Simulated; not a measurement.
# C₄H₉AuN₂: single points with varied inputs

How do the results and run time of C₄H₉AuN₂ respond when the settings are drawn wide?

The runs use an electronic-structure code, Gaussian basis; the settings change from run to run.

### 1 The relaxed structure

The structure was relaxed beforehand with PBE0-D4 in a triple-zeta def2 set. Au takes a core potential in def2 sets; no spin-orbit term is included.

16 atoms, charge 0, spin multiplicity 1.

Atoms are counted from 1 here; the program's logs count them from 0.

Bond lengths: C1–C2 1.443 Å, C1–H8 1.091 Å, C1–H9 1.092 Å, C1–H10 1.092 Å, C2–N3 1.147 Å, N3–Au4 1.975 Å, Au4–N5 1.962 Å, N5–C6 1.438 Å, N5–C7 1.438 Å, C6–H11 1.092 Å, C6–H12 1.106 Å, C6–H13 1.102 Å, C7–H14 1.106 Å, C7–H15 1.092 Å, C7–H16 1.102 Å. Angles: C2–C1–H8 109.7°, C2–C1–H9 110.2°, C2–C1–H10 109.9°, H8–C1–H9 109.0°, H8–C1–H10 108.9°, H9–C1–H10 109.1°, C1–C2–N3 179.6°, C2–N3–Au4 178.0°, N3–Au4–N5 177.4°, Au4–N5–C6 118.6°, Au4–N5–C7 118.6°, C6–N5–C7 111.3°, N5–C6–H11 111.0°, N5–C6–H12 114.1°, N5–C6–H13 110.0°, H11–C6–H12 107.6°, H11–C6–H13 107.4°, H12–C6–H13 106.5° and more.

### 2 r2SCANh/def2-TZVPD

in.yaml reads:

```yaml
crystal:
  periodic: [false, false, false]
  atoms:
    - {symbol: C, position_ang: [3.289940, -1.208835, 2.932607]}
    - {symbol: C, position_ang: [2.277916, -0.901381, 1.950382]}
    - {symbol: N, position_ang: [1.471664, -0.651925, 1.174352]}
    - {symbol: Au, position_ang: [0.063757, -0.167918, -0.122960]}
    - {symbol: N, position_ang: [-1.309671, 0.243140, -1.462001]}
    - {symbol: C, position_ang: [-1.155165, 1.426195, -2.264614]}
    - {symbol: C, position_ang: [-2.689132, 0.018448, -1.123958]}
    - {symbol: H, position_ang: [2.822218, -1.633725, 3.822473]}
    - {symbol: H, position_ang: [4.002055, -1.929636, 2.526647]}
    - {symbol: H, position_ang: [3.823794, -0.299003, 3.213014]}
    - {symbol: H, position_ang: [-0.115514, 1.556296, -2.573003]}
    - {symbol: H, position_ang: [-1.474150, 2.357925, -1.760516]}
    - {symbol: H, position_ang: [-1.762842, 1.341919, -3.180273]}
    - {symbol: H, position_ang: [-3.142788, 0.826585, -0.519713]}
    - {symbol: H, position_ang: [-2.808677, -0.915391, -0.570302]}
    - {symbol: H, position_ang: [-3.293414, -0.062694, -2.042145]}
basis:
  gaussian: {orbitals: def2-TZVPD}
hamiltonian: {xc: {name: r2SCANh}}
output: {forces: true}
```

On the command line:

```console
dft run in.yaml --threads 2 --pin off --events-out ev --progress --plain --max-ram 32768MiB --backend cuda --devices 0, --max-vram 18GiB
```

The log of the run:

```text
Functional definition: r2SCANh
  name "r2SCANh"
  cite "Bursch, Neugebauer, Ehlert & Grimme, J. Chem. Phys. 156, 134105 (2022) doi:10.1063/5.0086040"
  cite "Furness, Kaplan, Ning, Perdew & Sun, J. Phys. Chem. Lett. 11, 8208 (2020) doi:10.1021/acs.jpclett.0c02405"
  cite "Furness, Kaplan, Ning, Perdew & Sun, J. Phys. Chem. Lett. 11, 9248 (2020) doi:10.1021/acs.jpclett.0c03077"
  parent r2scan
  parameter a = 0.1
  parameter k0 = 0.174
  parameter k1 = 0.065
  parameter a1 = 4.9479
  exchange = (1 - a)*r2scan_x(k0 = k0, k1 = k1, a1 = a1) + a*exact_x
  correlation = r2scan_c
1881 factors; their error is unknown
mean field evaluation 1: about -10951.3658 eV, gradient 8.4e1 eV
mean field evaluation 2: about -10880.1769 eV, gradient 1.6e2 eV
mean field evaluation 4: about -10966.7308 eV, gradient 1.0e1 eV
mean field evaluation 8: about -10967.0809 eV, gradient 3.5e-1 eV
mean field evaluation 16: about -10967.0648 eV, gradient 7.0e-3 eV
mean field -10967.06479422 eV, -403.0321974441 hartree, gradient 3.0e-5 eV, S^2 0.000000; 0 other end points of the search recorded, 0 dependent functions left out
the calculation of the forces begins
reference -10967.06481175 eV, -403.0321980882 hartree; 33, 33 occupied and 313, 313 virtual orbitals, 1881 factors
Total energy: -10967.06481175 eV, -403.0321980882 hartree
Atom 0 at     3.289940    -1.208835     2.932607 Å, force    -0.003287     0.003181    -0.004714 eV/Å
Atom 1 at     2.277916    -0.901381     1.950382 Å, force     0.201269    -0.063572     0.199927 eV/Å
Atom 2 at     1.471664    -0.651925     1.174352 Å, force    -0.222410     0.062259    -0.227344 eV/Å
Atom 3 at     0.063757    -0.167918    -0.122960 Å, force    -0.006043     0.014903     0.018091 eV/Å
Atom 4 at    -1.309671     0.243140    -1.462001 Å, force     0.103881    -0.086512     0.028108 eV/Å
Atom 5 at    -1.155165     1.426195    -2.264614 Å, force     0.051344     0.151232    -0.108919 eV/Å
Atom 6 at    -2.689132     0.018448    -1.123958 Å, force    -0.174011    -0.056859     0.060869 eV/Å
Atom 7 at     2.822218    -1.633725     3.822473 Å, force     0.030229     0.022998    -0.044633 eV/Å
Atom 8 at     4.002055    -1.929636     2.526647 Å, force    -0.031803     0.037093     0.029114 eV/Å
Atom 9 at     3.823794    -0.299003     3.213014 Å, force    -0.022921    -0.051000    -0.007879 eV/Å
Atom 10 at    -0.115514     1.556296    -2.573003 Å, force    -0.046721    -0.011958     0.026373 eV/Å
Atom 11 at    -1.474150     2.357925    -1.760516 Å, force     0.007273    -0.044469    -0.006124 eV/Å
Atom 12 at    -1.762842     1.341919    -3.180273 Å, force     0.023518    -0.008620     0.047536 eV/Å
Atom 13 at    -3.142788     0.826585    -0.519713 Å, force     0.031720    -0.022297    -0.024189 eV/Å
Atom 14 at    -2.808677    -0.915391    -0.570302 Å, force     0.017321     0.047041    -0.021317 eV/Å
Atom 15 at    -3.293414    -0.062694    -2.042145 Å, force     0.040640     0.006581     0.035101 eV/Å
Dipole moment:     1.161201    -0.343683     1.140285 e Å
```

Run time: 6 s. Hardware: 1 × H100 (card shared with other runs) with 2 threads of AMD EPYC 7R13, shared host; peak host memory 0.94 GiB.

Largest force 0.324 eV/Å, dipole 7.99 D.

### 3 B2GP-PLYP/def2-mTZVPP

Options: charge -1, multiplicity 2, a grid of angular degree 23, high accuracy.

Edit in.yaml of step 2 so:

```diff
@@ -20,4 +20,7 @@
 basis:
-  gaussian: {orbitals: def2-TZVPD}
-hamiltonian: {xc: {name: r2SCANh}}
+  gaussian: {orbitals: def2-mTZVPP, final_grid: {core_spheres: 8, valence_spheres: 7, degree: 23}}
+total_charge: -1
+magnetization: {spin_polarized: true, initial_magnetization: 1}
+hamiltonian: {xc: {name: B2GP-PLYP}}
+accuracy: high
 output: {forces: true}
```

On the command line:

```console
dft run in.yaml --threads 2 --pin off --events-out ev --progress --plain --max-ram 32768MiB --backend cpu
```

The log of the run:

```text
Functional definition: B2GP-PLYP
  name "B2GP-PLYP"
  cite "Karton, Tarnopolsky, Lamère, Schatz & Martin, J. Phys. Chem. A 112, 12868 (2008) doi:10.1021/jp801805p"
  cite "Becke, Phys. Rev. A 38, 3098 (1988) doi:10.1103/PhysRevA.38.3098"
  cite "Lee, Yang & Parr, Phys. Rev. B 37, 785 (1988) doi:10.1103/PhysRevB.37.785"
  parameter a = 0.65
  parameter c = 0.36
  exchange = (1 - a)*b88_x + a*exact_x
  correlation = (1 - c)*lyp_c + c*(mp2_os + mp2_ss)
4471 factors; integrals over basis functions are off by at most 1.8e-7 eV
mean field evaluation 1: about -10932.0479 eV, gradient 3.0e1 eV
mean field evaluation 2: about -10932.2548 eV, gradient 3.0e1 eV
mean field evaluation 4: about -10936.4966 eV, gradient 4.7e0 eV
mean field evaluation 8: about -10936.6030 eV, gradient 5.5e-1 eV
mean field evaluation 16: about -10936.6130 eV, gradient 2.8e-2 eV
mean field evaluation 32: about -10936.6131 eV, gradient 7.8e-8 eV
mean field evaluation 64: about -10935.9795 eV, gradient 4.1e0 eV
mean field -10936.61308020 eV, -401.9131175948 hartree, gradient 2.7e-8 eV, S^2 0.759281; 6 other end points of the search recorded, 0 dependent functions left out
6 core orbitals not correlated: weight in the atoms' cores, before any rotation towards them, 1.000 or more for the frozen orbitals, at most 0.000 for the correlated occupied ones
reference -10936.61310206 eV, -401.9131183981 hartree; 28, 27 occupied and 171, 172 virtual orbitals, 4471 factors
second order -38.07412758 eV of doubles, -0.00000000 eV of singles
the calculation of the forces begins
Total energy: -10950.31978799 eV, -402.4168298152 hartree
Atom 0 at     3.289940    -1.208835     2.932607 Å, force    -0.448153     0.130161    -0.393697 eV/Å
Atom 1 at     2.277916    -0.901381     1.950382 Å, force     2.971447    -0.957886     2.340340 eV/Å
Atom 2 at     1.471664    -0.651925     1.174352 Å, force    -2.627261     0.844617    -2.437224 eV/Å
Atom 3 at     0.063757    -0.167918    -0.122960 Å, force     0.558003    -0.190528     0.533174 eV/Å
Atom 4 at    -1.309671     0.243140    -1.462001 Å, force    -0.328026    -0.010980    -0.455730 eV/Å
Atom 5 at    -1.155165     1.426195    -2.264614 Å, force    -0.052027     0.100731    -0.216437 eV/Å
Atom 6 at    -2.689132     0.018448    -1.123958 Å, force    -0.218601    -0.054185    -0.091134 eV/Å
Atom 7 at     2.822218    -1.633725     3.822473 Å, force     0.233150    -0.152610     0.465007 eV/Å
Atom 8 at     4.002055    -1.929636     2.526647 Å, force    -0.053957     0.057268     0.065991 eV/Å
Atom 9 at     3.823794    -0.299003     3.213014 Å, force     0.200762    -0.000596     0.216300 eV/Å
Atom 10 at    -0.115514     1.556296    -2.573003 Å, force    -0.157561    -0.057242     0.140021 eV/Å
Atom 11 at    -1.474150     2.357925    -1.760516 Å, force     0.014208     0.011442    -0.002107 eV/Å
Atom 12 at    -1.762842     1.341919    -3.180273 Å, force    -0.088003     0.058703    -0.066596 eV/Å
Atom 13 at    -3.142788     0.826585    -0.519713 Å, force    -0.007606    -0.008615     0.013549 eV/Å
Atom 14 at    -2.808677    -0.915391    -0.570302 Å, force     0.104458     0.182406    -0.054762 eV/Å
Atom 15 at    -3.293414    -0.062694    -2.042145 Å, force    -0.100832     0.047313    -0.056697 eV/Å
Dipole moment:     0.565921    -0.120934     0.591995 e Å
```

Run time: 2.5 min. Hardware: 2 threads of AMD EPYC 7R13, shared host; peak memory 2 GiB.

Largest force 3.902 eV/Å, ⟨S²⟩ 0.759.

### 4 wB97X/ANO-RCC-VTZP

This run has high accuracy.

Edit in.yaml of step 3 so:

```diff
@@ -20,6 +20,4 @@
 basis:
-  gaussian: {orbitals: def2-mTZVPP, final_grid: {core_spheres: 8, valence_spheres: 7, degree: 23}}
-total_charge: -1
-magnetization: {spin_polarized: true, initial_magnetization: 1}
-hamiltonian: {xc: {name: B2GP-PLYP}}
+  gaussian: {orbitals: ANO-RCC-VTZP}
+hamiltonian: {xc: {name: wB97X}}
 accuracy: high
```

On the command line:

```console
dft run in.yaml --threads 2 --pin off --events-out ev --progress --plain --max-ram 32768MiB --backend cuda --devices 0, --max-vram 18GiB
```

The log of the run:

```text
Functional definition: wB97X
  name "wB97X"
  cite "Chai & Head-Gordon, J. Chem. Phys. 128, 084106 (2008) doi:10.1063/1.2834918"
  cite "Becke, J. Chem. Phys. 107, 8554 (1997) doi:10.1063/1.475007"
  parameter omega = 0.3/bohr
  parameter cx = 0.157706
  parameter cx1 = 0.726479
  parameter cx2 = 1.04760
  parameter cx3 = -5.70635
  parameter cx4 = 13.2794
  parameter css1 = -4.33879
  parameter css2 = 18.2308
  parameter css3 = -31.7430
  parameter css4 = 17.2901
  parameter cos1 = 2.37031
  parameter cos2 = -11.3995
  parameter cos3 = 6.58405
  parameter cos4 = -3.78132
  # The coefficients of nought are those of the uniform gas.
  exchange = spin_sum(e_x_unif_sr(omega)*poly(b97_u_x, 1 - cx, cx1, cx2, cx3, cx4)) + cx*exact_x_sr(omega)
      + exact_x_lr(omega)
  correlation = spin_sum(e_c_pw_same_spin*poly(b97_u_same, 1, css1, css2, css3, css4))
      + integral(e_c_pw_opposite_spin*poly(b97_u_opposite, 1, cos1, cos2, cos3, cos4))
7358 factors; integrals over basis functions are off by at most 5.9e-9 eV
955 factors; integrals over basis functions are off by at most 1.6e-9 eV
mean field evaluation 1: about -524798.7721 eV, gradient 5.8e1 eV
mean field evaluation 2: about -524798.5857 eV, gradient 6.1e1 eV
mean field evaluation 4: about -524806.1398 eV, gradient 2.8e0 eV
mean field evaluation 8: about -524806.4119 eV, gradient 6.2e-1 eV
mean field evaluation 16: about -524806.4127 eV, gradient 5.4e-4 eV
mean field -524806.41271398 eV, -19286.2799406759 hartree, gradient 9.5e-8 eV, S^2 0.000000; 0 other end points of the search recorded, 0 dependent functions left out
the calculation of the forces begins
reference -524806.41270709 eV, -19286.2799404225 hartree; 63, 63 occupied and 327, 327 virtual orbitals, 7358 factors
Total energy: -524806.41270709 eV, -19286.2799404225 hartree
Relativity: scalar
Atom 0 at     3.289940    -1.208835     2.932607 Å, force     0.302214    -0.099743     0.292044 eV/Å
Atom 1 at     2.277916    -0.901381     1.950382 Å, force    -0.676904     0.206342    -0.667900 eV/Å
Atom 2 at     1.471664    -0.651925     1.174352 Å, force     0.809992    -0.235229     0.795794 eV/Å
Atom 3 at     0.063757    -0.167918    -0.122960 Å, force    -0.161806     0.019674    -0.185816 eV/Å
Atom 4 at    -1.309671     0.243140    -1.462001 Å, force     0.035028    -0.013166     0.026182 eV/Å
Atom 5 at    -1.155165     1.426195    -2.264614 Å, force    -0.037973     0.153698    -0.165592 eV/Å
Atom 6 at    -2.689132     0.018448    -1.123958 Å, force    -0.225893    -0.020039    -0.023805 eV/Å
Atom 7 at     2.822218    -1.633725     3.822473 Å, force     0.029728     0.038066    -0.083907 eV/Å
Atom 8 at     4.002055    -1.929636     2.526647 Å, force    -0.079497     0.069633     0.019560 eV/Å
Atom 9 at     3.823794    -0.299003     3.213014 Å, force    -0.059570    -0.075000    -0.038773 eV/Å
Atom 10 at    -0.115514     1.556296    -2.573003 Å, force    -0.044207     0.002956     0.009350 eV/Å
Atom 11 at    -1.474150     2.357925    -1.760516 Å, force     0.016120    -0.059964    -0.016501 eV/Å
Atom 12 at    -1.762842     1.341919    -3.180273 Å, force     0.043220     0.019383     0.035873 eV/Å
Atom 13 at    -3.142788     0.826585    -0.519713 Å, force     0.038645    -0.039603    -0.033118 eV/Å
Atom 14 at    -2.808677    -0.915391    -0.570302 Å, force    -0.004246     0.039841    -0.020414 eV/Å
Atom 15 at    -3.293414    -0.062694    -2.042145 Å, force     0.015148    -0.006849     0.057023 eV/Å
Dipole moment:     1.288166    -0.384942     1.259050 e Å
```

It took 4.2 min on 1 × H100 (card shared with other runs) with 2 threads of AMD EPYC 7R13, shared host; peak host memory 2.9 GiB.

Largest force 1.160 eV/Å, dipole 8.85 D.

### 5 wB97/def2-SVP

Set apart from the defaults: a point charge of 1.00 e beside it, high accuracy.

Edit in.yaml of step 4 so:

```diff
@@ -20,5 +20,4 @@
 basis:
-  gaussian: {orbitals: ANO-RCC-VTZP}
-hamiltonian: {xc: {name: wB97X}}
+  gaussian: {orbitals: def2-SVP, point_charges: [{charge: 1.00, position_ang: [7.585, 0.496, -0.192]}]}
+hamiltonian: {xc: {name: wB97}}
 accuracy: high
-output: {forces: true}
```

On the command line:

```console
dft run in.yaml --threads 2 --pin off --events-out ev --progress --plain --max-ram 32768MiB --backend cpu
```

The log of the run:

```text
Functional definition: wB97
  name "wB97"
  cite "Chai & Head-Gordon, J. Chem. Phys. 128, 084106 (2008) doi:10.1063/1.2834918"
  cite "Becke, J. Chem. Phys. 107, 8554 (1997) doi:10.1063/1.475007"
  parameter omega = 0.4/bohr
  parameter cx1 = 1.13116
  parameter cx2 = -2.74915
  parameter cx3 = 12.0900
  parameter cx4 = -5.71642
  parameter css1 = -2.55352
  parameter css2 = 11.8926
  parameter css3 = -26.9452
  parameter css4 = 17.0927
  parameter cos1 = 3.99051
  parameter cos2 = -17.0066
  parameter cos3 = 1.07292
  parameter cos4 = 8.88211
  # The coefficients of nought are those of the uniform gas.
  exchange = spin_sum(e_x_unif_sr(omega)*poly(b97_u_x, 1, cx1, cx2, cx3, cx4)) + exact_x_lr(omega)
  correlation = spin_sum(e_c_pw_same_spin*poly(b97_u_same, 1, css1, css2, css3, css4))
      + integral(e_c_pw_opposite_spin*poly(b97_u_opposite, 1, cos1, cos2, cos3, cos4))
3971 factors; integrals over basis functions are off by at most 5.3e-8 eV
903 factors; integrals over basis functions are off by at most 2.2e-9 eV
mean field evaluation 1: about -10956.1742 eV, gradient 4.4e1 eV
mean field evaluation 2: about -10956.5781 eV, gradient 4.6e1 eV
mean field evaluation 4: about -10960.9824 eV, gradient 2.5e0 eV
mean field evaluation 8: about -10961.0025 eV, gradient 9.7e-2 eV
mean field evaluation 16: about -10961.0025 eV, gradient 2.7e-4 eV
mean field -10961.00252751 eV, -402.8094132516 hartree, gradient 7.8e-8 eV, S^2 0.000000; 0 other end points of the search recorded, 0 dependent functions left out
reference -10961.00252616 eV, -402.8094132019 hartree; 33, 33 occupied and 128, 128 virtual orbitals, 3971 factors
Total energy: -10961.00252616 eV, -402.8094132019 hartree
```

It took 33 s on 2 threads of AMD EPYC 7R13, shared host; peak memory 1.3 GiB.

### 6 B3LYP/def2-mTZVP

This run has a point charge of 2.00 e beside it, D3(BJ) dispersion.

Edit in.yaml of step 5 so:

```diff
@@ -20,4 +20,3 @@
 basis:
-  gaussian: {orbitals: def2-SVP, point_charges: [{charge: 1.00, position_ang: [7.585, 0.496, -0.192]}]}
-hamiltonian: {xc: {name: wB97}}
-accuracy: high
+  gaussian: {orbitals: def2-mTZVP, point_charges: [{charge: 2.00, position_ang: [8.923, -0.936, -0.478]}]}
+hamiltonian: {xc: {name: B3LYP}, dispersion: d3bj}
```

Same command.

The log of the run:

```text
Functional definition: B3LYP
  name "B3LYP"
  cite "Stephens, Devlin, Chabalowski & Frisch, J. Phys. Chem. 98, 11623 (1994) doi:10.1021/j100096a001"
  cite "Becke, Phys. Rev. A 38, 3098 (1988) doi:10.1103/PhysRevA.38.3098"
  cite "Lee, Yang & Parr, Phys. Rev. B 37, 785 (1988) doi:10.1103/PhysRevB.37.785"
  cite "Vosko, Wilk & Nusair, Can. J. Phys. 58, 1200 (1980) doi:10.1139/p80-159"
  parameter a0 = 0.2
  parameter ax = 0.72
  parameter ac = 0.81
  exchange = (1 - a0 - ax)*slater_x + ax*b88_x + a0*exact_x
  correlation = (1 - ac)*vwn_rpa_c + ac*lyp_c
1782 factors; their error is unknown
mean field evaluation 1: about -10954.7961 eV, gradient 8.5e1 eV
mean field evaluation 2: about -10882.1896 eV, gradient 1.6e2 eV
mean field evaluation 4: about -10970.7628 eV, gradient 1.0e1 eV
mean field evaluation 8: about -10971.1631 eV, gradient 3.5e-1 eV
mean field evaluation 16: about -10971.1354 eV, gradient 2.3e-3 eV
mean field -10971.13542057 eV, -403.1817902034 hartree, gradient 3.6e-5 eV, S^2 0.000000; 0 other end points of the search recorded, 0 dependent functions left out
reference -10971.13579395 eV, -403.1818039246 hartree; 33, 33 occupied and 144, 144 virtual orbitals, 1782 factors
Total energy: -10971.75754874 eV, -403.2046529919 hartree
```

It took 4.3 s on 2 threads of AMD EPYC 7R13, shared host.

### 7 wPBEh/def2-mTZVPP

Options: finite nuclei.

Edit in.yaml of step 6 so:

```diff
@@ -20,3 +20,3 @@
 basis:
-  gaussian: {orbitals: def2-mTZVP, point_charges: [{charge: 2.00, position_ang: [8.923, -0.936, -0.478]}]}
-hamiltonian: {xc: {name: B3LYP}, dispersion: d3bj}
+  gaussian: {orbitals: def2-mTZVPP, nuclear_model: gaussian}
+hamiltonian: {xc: {name: wPBEh}}
```

The command is unchanged.

The log of the run:

```text
Functional definition: wPBEh
  name "wPBEh"
  cite "Heyd, Scuseria & Ernzerhof, J. Chem. Phys. 118, 8207 (2003) doi:10.1063/1.1564060"
  cite "Krukau, Vydrov, Izmaylov & Scuseria, J. Chem. Phys. 125, 224106 (2006) doi:10.1063/1.2404663"
  cite "Heyd & Scuseria, J. Chem. Phys. 120, 7274 (2004) doi:10.1063/1.1668634"
  cite "Ernzerhof & Perdew, J. Chem. Phys. 109, 3313 (1998) doi:10.1063/1.476928"
  cite "Perdew, Burke & Ernzerhof, Phys. Rev. Lett. 77, 3865 (1996) doi:10.1103/PhysRevLett.77.3865"
  parent pbe
  parameter a = 0.25
  parameter omega = 0.11/bohr
  exchange = wpbe_x - a*pbe_x_sr(omega) + a*exact_x_sr(omega)
  correlation = pbe_c
1960 factors; their error is unknown
134 factors; integrals over basis functions are off by at most 5.4e-7 eV
mean field evaluation 1: about -10947.6555 eV, gradient 7.9e1 eV
mean field evaluation 2: about -10892.3048 eV, gradient 1.5e2 eV
mean field evaluation 4: about -10961.5895 eV, gradient 8.5e0 eV
mean field evaluation 8: about -10961.7883 eV, gradient 2.4e-1 eV
mean field evaluation 16: about -10961.8337 eV, gradient 5.9e-4 eV
mean field -10961.83368888 eV, -402.8399578686 hartree, gradient 6.9e-5 eV, S^2 0.000000; 0 other end points of the search recorded, 0 dependent functions left out
reference -10961.83374172 eV, -402.8399598104 hartree; 33, 33 occupied and 172, 172 virtual orbitals, 1960 factors
Total energy: -10961.83374172 eV, -402.8399598104 hartree
```

It took 5.5 s on 2 threads of AMD EPYC 7R13, shared host.

[end of part 1 of 2]
